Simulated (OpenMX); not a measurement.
**Si2N3 under changes of volume**

One of the cells (12.645 Å³/atom); the others are scaled copies at fixed shape and fractional positions:

```xyz
10
Lattice="4.6195 -2.7666 0.0000 4.6195 2.7666 0.0000 0.0000 0.0000 4.9468" Properties=species:S:1:pos:R:3 pbc="T T T"
Si    1.6344   -0.8463    2.5087
Si    7.5975   -0.8463    2.5087
Si    7.5975    0.8519    0.0353
Si    1.6344    0.8519    0.0353
N     2.0579   -0.6574    0.8270
N     7.1740   -0.6574    0.8270
N     7.1740    0.6629    3.3005
N     2.0579    0.6629    3.3005
N     4.6159   -1.5315    0.1255
N     4.6515    1.5092    2.5593
```

The cell comes from a database or a generator and needn't be the stable form of this composition.

* Program: OpenMX 3.8.5
* Functional: LDA
* Potentials or basis: OpenMX 2013 LDA set, Si7.0-s2p2d1, N6.0-s2p2d1, fixed grid of 56 × 56 × 60 points
* k mesh: 7 × 7 × 7
* Occupations: fermi-dirac, width 0.05 eV
* Spin: no spin polarisation

| volume (Å³/atom) | energy over the lowest point (meV/atom) | largest force (eV/Å) |
| --- | --- | --- |
| 11.886 | ? | ? |
| 12.139 | 3.01 | 2.063 |
| 12.392 | 0.00 | 1.954 |
| 12.645 | 3.50 | 1.863 |
| 12.897 | 12.90 | 1.790 |
| 13.150 | 27.64 | 1.732 |
| 13.403 | 47.21 | 1.687 |

Problem. What does the run at 11.886 Å³/atom give?

Solution. Energy over the lowest point 13.21 meV/atom; largest force 2.193 eV/Å.

Worked out: A Birch-Murnaghan fit of order 3 (a polynomial in V^(-2/3)) to the other rows has its minimum at 12.38 Å³/atom with B0 = V·E''(V) = 204 GPa and B' = 4.0 at fixed shape and positions, which overstates the stiffness. It gives 13.28 meV/atom at 11.886 Å³/atom, against the run's 13.21.

Energies are extrapolated to zero smearing.

Caveats: the basis of atomic orbitals isn't converged, which shifts pressures, moduli and gaps; forces of over 1 eV/Å show positions far from the minimum, so gaps and moduli don't describe the material at rest.

Cost: 7 timed runs behind this (LDA single point; inputs of 10 atoms) took 6 to 6.6 min of wall time each (median 6.4 min), on one thread of Arm Neoverse V2. Launch command: `openmx Si2N3.dat -nt 1 > Si2N3.std`. The hosts were shared with other jobs.
